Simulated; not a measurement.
# SnSeS: the cost of one run

Method: DFT r2SCAN, scalar-relativistic, plane waves, PAW.

### Step 1. Starting point

Symmetry: P3m1, No. 156, trigonal system. The conventional cell has a = 3.760 Å, b = 3.760 Å, c = 6.364 Å, α = 90.00°, β = 90.00°, γ = 120.00°. Sn (site symmetry 3m) is surrounded by 3 S at 2.61 Å and 3 Se at 2.69 Å. Se (site symmetry 3m) is surrounded by 3 Sn at 2.69 Å. S (site symmetry 3m) has 3 Sn at 2.61 Å as nearest neighbours.

Structure file:

```xyz
3
Lattice="3.7602 0.0000 0.0000 -1.8801 3.2564 0.0000 0.0000 0.0000 6.3640" Properties=species:S:1:pos:R:3 pbc="T T T"
Sn    0.0000    2.1710    0.0487
Se    0.0000    0.0000    4.8221
S     1.8801    1.0855    1.4933
```

The structure comes from the Materials Project (structure only).

### Step 2. A first look at the start

Contents of input.yaml:

```yaml
crystal:
  lattice:
    - [3.76020271, 0.0, 0.0]
    - [-1.880101355, 3.2564310702, 0.0]
    - [0.0, 0.0, 6.36402501]
  atoms:
    - { symbol: Sn, position: [0.33333333, 0.66666667, 0.00764606] }
    - { symbol: Se, position: [0.0, 0.0, 0.7577104] }
    - { symbol: S, position: [0.66666667, 0.33333333, 0.23464454] }
basis:
  ecutwfc: 500
kpoints:
  mp_grid: { grid: [6, 6, 4] }
hamiltonian:
  xc: r2scan
scf:
  occupations: { method: gaussian, width: 0.1 }
output:
  forces: true
  stress: true
  eigenvalues: true
```

Command:

```sh
$ dft run input.yaml --threads 1 --pin off --max-ram 1228MiB --backend cpu --events-out ev --progress --plain --runs-dir out
```

What time and memory should one allow on 1 thread of an x86-64 CPU, shared host?

About 7.8 s, with a peak of 0.6 GiB.
